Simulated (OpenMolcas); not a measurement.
**Er³⁺ among point charges: CASSCF levels and susceptibility**

How does a field of 6 point charges split the states of Er³⁺, and what χT follows?

Method: state-averaged CASSCF, spin-orbit coupling by RASSI with atomic mean-field integrals. Code: OpenMolcas 26.06.

## Step 1: The atom as given

```
Species                           : Er³⁺ (erbium, Z = 68, 65 electrons)
Basis                             : ANO-RCC-VTZP [8s7p5d3f2g1h], 104 functions
Scalar Hamiltonian                : DKH2, point nucleus
Inactive shells                   : 1s 2s 2p 3s 3p 3d 4s 4p 4d 5s 5p
Active space                      : 11 electrons in 7 orbitals (4f)
Some configurations of this space : 4f¹¹
Orbitals                          : optimised for the highest spin of each parity, averaged over all roots
```

Outer shells as boxes (Hund's rule):

4f11
```
4f [↑↓][↑↓][↑↓][↑↓][↑ ][↑ ][↑ ]
```

The ion sits among 6 point charges of -1 e arranged as a tetragonal octahedron (D4h), 2.72 Å from the ion, with the axial distance 2.883 Å.

Each step is its own input file, run in one work folder so that later steps find the files of earlier ones. Labels, J, g values, rates, χT and fits are worked out afterwards by a script from the matrices that RASSI stores. The input lists half of the charges; inversion (Group=XYZ) makes the rest.

## Step 2: GATEWAY and SEWARD: basis and integrals

a.inp

```
&GATEWAY
Coord
1

Er 0.0 0.0 0.0
Basis=ANO-RCC-VTZP
Group=XYZ
NoMove
AngMom=0.0 0.0 0.0
AMFI
XField
3 Angstrom 0
2.720000 0.000000 0.000000 -1.000000
0.000000 2.720000 0.000000 -1.000000
0.000000 0.000000 2.883200 -1.000000
&SEWARD
```

Output:

```text
Basis set label: ER.ANO-RCC...8S7P5D3F2G1H.

      Electronic valence basis set:
      ------------------
      Associated Effective Charge  68.000000 au
      Associated Actual Charge     68.000000 au
      Nuclear Model: Point charge

      Shell  nPrim  nBasis  Cartesian Spherical Contaminant
         s      25       8        X
         p      22       7        X
         d      15       5                 X
         f      11       3                 X
         g       4       2                 X
         h       2       1                 X
                  Relativistic Douglas-Kroll-Hess integrals:
                    - DKH order of Hamiltonian: 2
                    - DKH order of Properties : 0
                  Atomic mean-field integrals
```

## Step 3: CASSCF: quartets of odd parity, 35 roots

a.inp

```
&RASSCF
FileOrb=start.orb
Symmetry=2
Spin=4
nActEl=11 0 0
Inactive=15 12
Ras2=0 7
CIRoot=35 35 1
SDav=35
CIMx=300
Iter=120 100
PrWF=0.3
OrbListing=Nothing
MaxOrb=0
>>> COPY $Project.JobIph JOB001
```

start.orb holds the contracted functions of the basis, ordered by shell, or the orbitals of the step before.

Output, shortened:

```text
[...]
      Number of active orbitals                  7
[...]
      Spin quantum number                      1.5
[...]
      Active orbitals                            0   7
[...]
      Number of CSFs                            35
      Number of root(s) required                35
[...]
      Convergence after 11 iterations
[...]
      Natural orbitals and occupation numbers for root  1
      sym 2:   1.426028   1.424854   1.988325   1.011677   1.994443   1.577878   1.576794
      Natural orbitals and occupation numbers for root  2
      sym 2:   1.426028   1.424854   1.994443   1.011677   1.988325   1.577878   1.576794
      Natural orbitals and occupation numbers for root  3
      sym 2:   1.494739   1.789580   1.545610   1.520979   1.494739   1.608742   1.545610
::    RASSCF root number  1 Total energy: -13076.39574955
::    RASSCF root number  2 Total energy: -13076.39574955
::    RASSCF root number  3 Total energy: -13076.39573213
[...]
::    RASSCF root number 27 Total energy: -13076.26452677
::    RASSCF root number 28 Total energy: -13076.26422006
::    RASSCF root number 29 Total energy: -13076.26422006
::    RASSCF root number 30 Total energy: -13076.26421449
```

## Step 4: Reference wave functions, doublets of odd parity, 112 roots

a.inp

```
&RASSCF
FileOrb=start.orb
Symmetry=2
Spin=2
nActEl=11 0 0
Inactive=15 12
Ras2=0 7
CIRoot=112 112 1
SDav=112
CIMx=300
Iter=120 100
PrWF=0.3
OrbListing=Nothing
MaxOrb=0
CIOnly
>>> COPY $Project.JobIph JOB002
```

Output, shortened:

```text
[...]
      Number of active orbitals                  7
[...]
      Spin quantum number                      0.5
[...]
      Active orbitals                            0   7
[...]
      Number of CSFs                           112
      Number of root(s) required               112
[...]
      Natural orbitals and occupation numbers for root  1
      sym 2:   1.556816   1.540100   1.610233   1.565177   1.610233   1.560625   1.556816
      Natural orbitals and occupation numbers for root  2
      sym 2:   1.550233   1.542497   1.598742   1.611629   1.578730   1.557537   1.560633
      Natural orbitals and occupation numbers for root  3
      sym 2:   1.557537   1.542497   1.560633   1.611629   1.598742   1.578730   1.550233
::    RASSCF root number  1 Total energy: -13076.31358681
::    RASSCF root number  2 Total energy: -13076.31357813
::    RASSCF root number  3 Total energy: -13076.31357813
[...]
::    RASSCF root number 27 Total energy: -13076.27188788
::    RASSCF root number 28 Total energy: -13076.27184939
::    RASSCF root number 29 Total energy: -13076.27169375
::    RASSCF root number 30 Total energy: -13076.27169375
```

CIOnly: the orbitals of an earlier block are kept, and only the CI is solved.

## Step 5: RASSI: spin-orbit coupling between the states

a.inp

```
&RASSI
NrOfJobIphs=2 30 60
1 2 3 4 5 6 7 8 9 10 11 12 13 14 15 16 17 18 19 20 21 22 23 24 25 26 27
28 29 30
1 2 3 4 5 6 7 8 9 10 11 12 13 14 15 16 17 18 19 20 21 22 23 24 25 26 27
28 29 30 31 32 33 34 35 36 37 38 39 40 41 42 43 44 45 46 47 48 49 50 51
52 53 54 55 56 57 58 59 60
IphNames
JOB001
JOB002
EJob
SpinOrbit
DIPRint=1.0
SOCoupling=1000.0
Subsets=2
Property=9
'ANGMOM' 1 'ANGMOM' 2 'ANGMOM' 3 'MLTPL  1' 1 'MLTPL  1' 2 'MLTPL  1' 3
'AMFI' 1 'AMFI' 2 'AMFI' 3
SOProperty=3
'ANGMOM' 1 'ANGMOM' 2 'ANGMOM' 3
```

Output:

```text
SPIN-FREE ENERGIES:
  (Shifted by EMIN (a.u.) =     -13076.3957495511)

 SF State       Relative EMIN(au)   Rel lowest level(eV)    D:o, cm**(-1)      L_eff

     1             0.0000000000        0.0000000000              0.0000         6.0
     2             0.0000000000        0.0000000000              0.0000         6.0
     3             0.0000174233        0.0004741124              3.8240         6.0
     4             0.0000488665        0.0013297261             10.7250         6.0
     5             0.0001136913        0.0030936966             24.9523         6.0
     6             0.0001144577        0.0031145540             25.1206         6.0
     7             0.0001182585        0.0032179770             25.9547         6.0
     8             0.0001182585        0.0032179770             25.9547         6.0
     9             0.0001647824        0.0044839570             36.1656         6.0
    10             0.0004091414        0.0111333060             89.7962         6.0
    11             0.0004262550        0.0115989895             93.5522         6.0
    12             0.0004262550        0.0115989895             93.5522         6.0
    13             0.0004403622        0.0119828668             96.6483         6.0
    31             0.0821627431        2.2357621376          18032.6378         5.0
    32             0.0821714191        2.2359982237          18034.5419         5.0
    33             0.0821714191        2.2359982237          18034.5419         5.0
    34             0.0821869346        2.2364204227          18037.9472         5.0
    35             0.0822129254        2.2371276670          18043.6515         5.0
    36             0.0822343104        2.2377095829          18048.3450         5.0
    37             0.0822343104        2.2377095829          18048.3450         5.0
    38             0.0822560638        2.2383015234          18053.1193         5.0
    39             0.0822562220        2.2383058267          18053.1540         5.0
    40             0.0822562220        2.2383058267          18053.1540         5.0
    41             0.0822592843        2.2383891567          18053.8261         5.0
    14             0.0833084081        2.2669372713          18284.0822         3.0
    15             0.0834380994        2.2704663500          18312.5461         3.0
    16             0.0834380994        2.2704663500          18312.5461         3.0
    17             0.0835317291        2.2730141436          18333.0954         3.0
    18             0.0835329763        2.2730480811          18333.3692         3.0
    19             0.0835697001        2.2740473869          18341.4291         0.0
    20             0.0838741643        2.2823322804          18408.2513         3.0
    21             0.0838741643        2.2823322804          18408.2513         3.0
    42             0.1092198269        2.9720228959          23970.9812         4.0
    43             0.1092600525        2.9731174895          23979.8097         4.0
    44             0.1092600525        2.9731174895          23979.8097         4.0
    45             0.1093358236        2.9751793253          23996.4396         4.0
    46             0.1094121369        2.9772559167          24013.1884         4.0
    47             0.1095107799        2.9799401306          24034.8381         4.0
    48             0.1095107799        2.9799401306          24034.8381         4.0
    49             0.1095861217        2.9819902849          24051.3737         4.0
Eigenvalues of complex Hamiltonian:
   -----------------------------------
  (Shifted by EMIN (a.u.) =     -13076.3957495511)

 SO State       Relative EMIN(au)   Rel lowest level(eV)    D:o, cm**(-1)     J-value

     1            -0.0365902083        0.0000000000              0.0000         4.2
     2            -0.0365902083        0.0000000000              0.0000         4.2
     3            -0.0365465695        0.0011874718              9.5776         5.4
     4            -0.0365465695        0.0011874718              9.5776         5.4
     5            -0.0365074365        0.0022523368             18.1663         2.3
     6            -0.0365074365        0.0022523368             18.1663         2.3
     7            -0.0364912115        0.0026938400             21.7273         6.2
     8            -0.0364912115        0.0026938400             21.7273         6.2
     9            -0.0364055124        0.0050258304             40.5361         6.7
    10            -0.0364055124        0.0050258304             40.5361         6.7
    11            -0.0363545809        0.0064117474             51.7142         7.1
    12            -0.0363545809        0.0064117474             51.7142         7.1
    13            -0.0361406023        0.0122344022             98.6771         7.3
    14            -0.0361406023        0.0122344022             98.6771         7.3
    15            -0.0361308458        0.0124998910            100.8184         7.4
    16            -0.0361308458        0.0124998910            100.8184         7.4
    17            -0.0066182099        0.8155796261           6578.0933         3.9
    18            -0.0066182099        0.8155796261           6578.0933         3.9
    19            -0.0065862689        0.8164487829           6585.1035         4.9
    20            -0.0065862689        0.8164487829           6585.1035         4.9
    21            -0.0065706734        0.8168731582           6588.5263         2.2
    22            -0.0065706734        0.8168731582           6588.5263         2.2
    23            -0.0065145122        0.8184013828           6600.8523         5.6
    24            -0.0065145122        0.8184013828           6600.8523         5.6
    25            -0.0064528683        0.8200787991           6614.3816         6.1
    26            -0.0064528683        0.8200787991           6614.3816         6.1
    27            -0.0062950318        0.8243737493           6649.0227         6.2
    28            -0.0062950318        0.8243737493           6649.0227         6.2
    29            -0.0062760434        0.8248904506           6653.1902         6.4
    30            -0.0062760434        0.8248904506           6653.1902         6.4
    31             0.0119563610        1.3210194492          10654.7404         3.5
    32             0.0119563610        1.3210194492          10654.7404         3.5
    33             0.0119693052        1.3213716790          10657.5813         1.9
    34             0.0119693052        1.3213716790          10657.5813         1.9
    35             0.0120046451        1.3223333242          10665.3375         4.4
    36             0.0120046451        1.3223333242          10665.3375         4.4
    37             0.0120626297        1.3239111666          10678.0637         5.0
    38             0.0120626297        1.3239111666          10678.0637         5.0
    39             0.0121764813        1.3270092274          10703.0512         5.2
    40             0.0121764813        1.3270092274          10703.0512         5.2
    41             0.0122006651        1.3276673013          10708.3590         5.4
Weights of the five most important spin-orbit-free states for each spin-orbit state.

 SO State  Total energy (au)           Spin-free states, spin, and weights
 -------------------------------------------------------------------------------------------------------
    1        -0.036590       2 1.5  0.3847    1 1.5  0.3847    5 1.5  0.1003    6 1.5  0.0953   51 0.5  0.0107
    2        -0.036590       2 1.5  0.3847    1 1.5  0.3847    5 1.5  0.1003    6 1.5  0.0953   51 0.5  0.0107
    3        -0.036547       3 1.5  0.3019    4 1.5  0.2927    1 1.5  0.1685    2 1.5  0.1685    6 1.5  0.0159
    4        -0.036547       3 1.5  0.3019    4 1.5  0.2927    1 1.5  0.1685    2 1.5  0.1685    6 1.5  0.0159
    5        -0.036507       5 1.5  0.4845    6 1.5  0.4823   54 0.5  0.0112   53 0.5  0.0112    9 1.5  0.0037
    6        -0.036507       5 1.5  0.4845    6 1.5  0.4823   54 0.5  0.0112   53 0.5  0.0112    9 1.5  0.0037
    7        -0.036491       3 1.5  0.2682    8 1.5  0.2072    7 1.5  0.2072    4 1.5  0.1426    2 1.5  0.0460
    8        -0.036491       3 1.5  0.2682    8 1.5  0.2072    7 1.5  0.2072    4 1.5  0.1426    2 1.5  0.0460
    9        -0.036406       8 1.5  0.2247    7 1.5  0.2247    9 1.5  0.1946    4 1.5  0.1423   10 1.5  0.1095
   10        -0.036406       8 1.5  0.2247    7 1.5  0.2247    9 1.5  0.1946    4 1.5  0.1423   10 1.5  0.1095
   11        -0.036355       9 1.5  0.3775    7 1.5  0.1619    8 1.5  0.1619   12 1.5  0.0793   11 1.5  0.0793
   12        -0.036355       9 1.5  0.3775    7 1.5  0.1619    8 1.5  0.1619   12 1.5  0.0793   11 1.5  0.0793
```

Time for these steps: 24 s (1 thread, shared host).

Spin-free states, with their symmetry labels:

```
  state  degeneracy  E (cm-1)  free-ion L (%)
     4E           2         0         I (100)
    4A1           1         4         I (100)
    4A2           1        11         I (100)
quartet           2        25         I (100)
     4E           2        26         I (100)
    4B2           1        36         I (100)
    4B1           1        90         I (100)
     4E           2        94         I (100)
    4A1           1        97         I (100)
    2A2           1     18033         H (100)
     2E           2     18035         H (100)
    2B2           1     18038         H (100)
    2B1           1     18044         H (100)
     2E           2     18048         H (100)
doublet           3     18053         H (100)
    2A2           1     18054         H (100)
    4B1           1     18284         F (100)
     4E           2     18313         F (100)
quartet           2     18333         F (100)
    4A1           1     18341         S (100)
     4E           2     18408         F (100)
    2A1           1     23971         G (100)
     2E           2     23980         G (100)
    2B1           1     23996         G (100)
```

With spin-orbit coupling:

```json
{"E (cm-1)": "0.0", "Degeneracy": "2", "Label": "E3/2", "2S+1": "4", "J": "7.50", "abs mJ (%)": "13/2 (99)", "g": "0.29 0.29 15.49"}
{"E (cm-1)": "9.6", "Degeneracy": "2", "Label": "E3/2", "2S+1": "4", "J": "7.50", "abs mJ (%)": "11/2 (97)", "g": "0.20 0.20 12.88"}
{"E (cm-1)": "18.2", "Degeneracy": "2", "Label": "E1/2", "2S+1": "4", "J": "7.50", "abs mJ (%)": "15/2 (99)", "g": "0.07 0.07 17.81"}
{"E (cm-1)": "21.7", "Degeneracy": "2", "Label": "E1/2", "2S+1": "4", "J": "7.50", "abs mJ (%)": "9/2 (88)", "g": "3.93 3.93 9.10"}
{"E (cm-1)": "40.5", "Degeneracy": "2", "Label": "E1/2", "2S+1": "4", "J": "7.50", "abs mJ (%)": "7/2 (84)", "g": "3.63 3.63 6.12"}
{"E (cm-1)": "51.7", "Degeneracy": "2", "Label": "E3/2", "2S+1": "4", "J": "7.50", "abs mJ (%)": "5/2 (67)", "g": "2.74 8.56 8.56"}
{"E (cm-1)": "98.7", "Degeneracy": "2", "Label": "E3/2", "2S+1": "4", "J": "7.50", "abs mJ (%)": "3/2 (67)", "g": "0.56 8.65 8.65"}
{"E (cm-1)": "100.8", "Degeneracy": "2", "Label": "E1/2", "2S+1": "4", "J": "7.50", "abs mJ (%)": "1/2 (85)", "g": "0.46 9.21 9.21"}
{"E (cm-1)": "6578", "Degeneracy": "2", "Label": "E3/2", "2S+1": "4", "J": "6.50", "abs mJ (%)": "11/2 (99)", "g": "0.16 0.16 12.04"}
{"E (cm-1)": "6585", "Degeneracy": "2", "Label": "E1/2", "2S+1": "4", "J": "6.50", "abs mJ (%)": "9/2 (95)", "g": "1.85 1.85 9.37"}
{"E (cm-1)": "6589", "Degeneracy": "2", "Label": "E3/2", "2S+1": "4", "J": "6.50", "abs mJ (%)": "13/2 (99)", "g": "0.12 0.12 14.30"}
{"E (cm-1)": "6601", "Degeneracy": "2", "Label": "E1/2", "2S+1": "4", "J": "6.50", "abs mJ (%)": "7/2 (91)", "g": "1.64 1.64 6.73"}
{"E (cm-1)": "6614", "Degeneracy": "2", "Label": "E3/2", "2S+1": "4", "J": "6.50", "abs mJ (%)": "5/2 (72)", "g": "3.16 6.51 6.51"}
{"E (cm-1)": "6649", "Degeneracy": "2", "Label": "E3/2", "2S+1": "4", "J": "6.50", "abs mJ (%)": "3/2 (73)", "g": "1.00 6.55 6.55"}
{"E (cm-1)": "6653", "Degeneracy": "2", "Label": "E1/2", "2S+1": "4", "J": "6.50", "abs mJ (%)": "1/2 (91)", "g": "0.68 7.53 7.53"}
{"E (cm-1)": "10655", "Degeneracy": "2", "Label": "E1/2", "2S+1": "4", "J": "5.50", "abs mJ (%)": "9/2 (98)", "g": "0.83 0.83 8.59"}
{"E (cm-1)": "10658", "Degeneracy": "2", "Label": "E3/2", "2S+1": "4", "J": "5.50", "abs mJ (%)": "11/2 (99)", "g": "0.03 0.03 10.71"}
{"E (cm-1)": "10665", "Degeneracy": "2", "Label": "E1/2", "2S+1": "4", "J": "5.50", "abs mJ (%)": "7/2 (95)", "g": "0.71 0.71 6.40"}
{"E (cm-1)": "10678", "Degeneracy": "2", "Label": "E3/2", "2S+1": "4", "J": "5.50", "abs mJ (%)": "5/2 (79)", "g": "3.24 4.46 4.46"}
{"E (cm-1)": "10703", "Degeneracy": "2", "Label": "E3/2", "2S+1": "4", "J": "5.50", "abs mJ (%)": "3/2 (79)", "g": "1.34 4.47 4.47"}
{"E (cm-1)": "10708", "Degeneracy": "2", "Label": "E1/2", "2S+1": "4", "J": "5.50", "abs mJ (%)": "1/2 (95)", "g": "0.75 5.75 5.75"}
{"E (cm-1)": "13424", "Degeneracy": "2", "Label": "E1/2", "2S+1": "4", "J": "4.50", "abs mJ (%)": "7/2 (96)", "g": "0.31 0.31 5.28"}
{"E (cm-1)": "13434", "Degeneracy": "2", "Label": "E3/2", "2S+1": "4", "J": "4.50", "abs mJ (%)": "5/2 (79)", "g": "2.60 2.96 2.96"}
{"E (cm-1)": "13436", "Degeneracy": "2", "Label": "E1/2", "2S+1": "4", "J": "4.50", "abs mJ (%)": "9/2 (99)", "g": "0.22 0.22 7.02"}
```

The table of states holds 24 of 61 computed; the rest, higher up, is left out. Principal g values are given for doublets only; a zero marks a field direction without first-order Zeeman splitting.

Powder χT (cm³ K/mol): 8.44 at 2 K, 9.59 at 5 K, 10.51 at 10 K, 11.05 at 20 K, 11.32 at 50 K, 11.40 at 100 K, 11.42 at 150 K, 11.43 at 200 K, 11.43 at 250 K, 11.44 at 300 K.

Stevens parameters of the J = 15/2 multiplet, 101 cm⁻¹ wide (cm⁻¹): B20 = -4.851e-01, B40 = 1.548e-03, B44 = 9.925e-03, B60 = 7.856e-07, B64 = -2.644e-05.

Orbitals of the lowest block (energies include the constant potential of the surroundings):

```
shell     space  energy (hartree)  mean occupation  ⟨r²⟩ (bohr²)
   1s  inactive        -2119.9948            2.000      0.000535
   2s  inactive         -361.1277            2.000       0.00875
   2p  inactive         -320.1760            6.000       0.00712
   3s  inactive          -83.0280            2.000        0.0577
   3p  inactive          -70.2438            6.000        0.0580
   3d  inactive          -53.7790           10.000        0.0487
   4s  inactive          -17.4367            2.000         0.292
   4p  inactive          -13.1139            6.000         0.329
   4d  inactive           -7.1119           10.000         0.396
   4f      RAS2                             11.000         0.710
   5s  inactive           -2.2894            2.000          1.77
   5p  inactive           -1.1379            6.000          2.37
```

## Step 6: Results

| quantity | value |
| --- | --- |
| method | CASSCF |
| spin-free ground state | 4E, 2-fold in its orbital part |
| first state of the same spin within the active space | 4A1 at 3.82 cm⁻¹ |
| lowest level | 2-fold E3/2, g = 0.29, 0.29, 15.49 |
| next level | 9.6 cm⁻¹ |
| χT at 300 K | 11.44 cm³ K/mol |
| effective moment at 300 K | 9.56 μB |

The spin-free ground state (4E) comes to 100 % from free-ion I terms and keeps the highest spin of the shell. The doublets rest on orbitals optimised for another spin in at least one step, which raises them against the optimised states. Not all states of the active space went into the spin-orbit step. High states of lower spin are left out of the spin-orbit mixing, and CASSCF puts spin-flip levels too high. Point charges carry no covalency, so the field is a model and not that of real ligands.

The OpenMolcas run behind this took 24 s on one thread (processor not recorded).
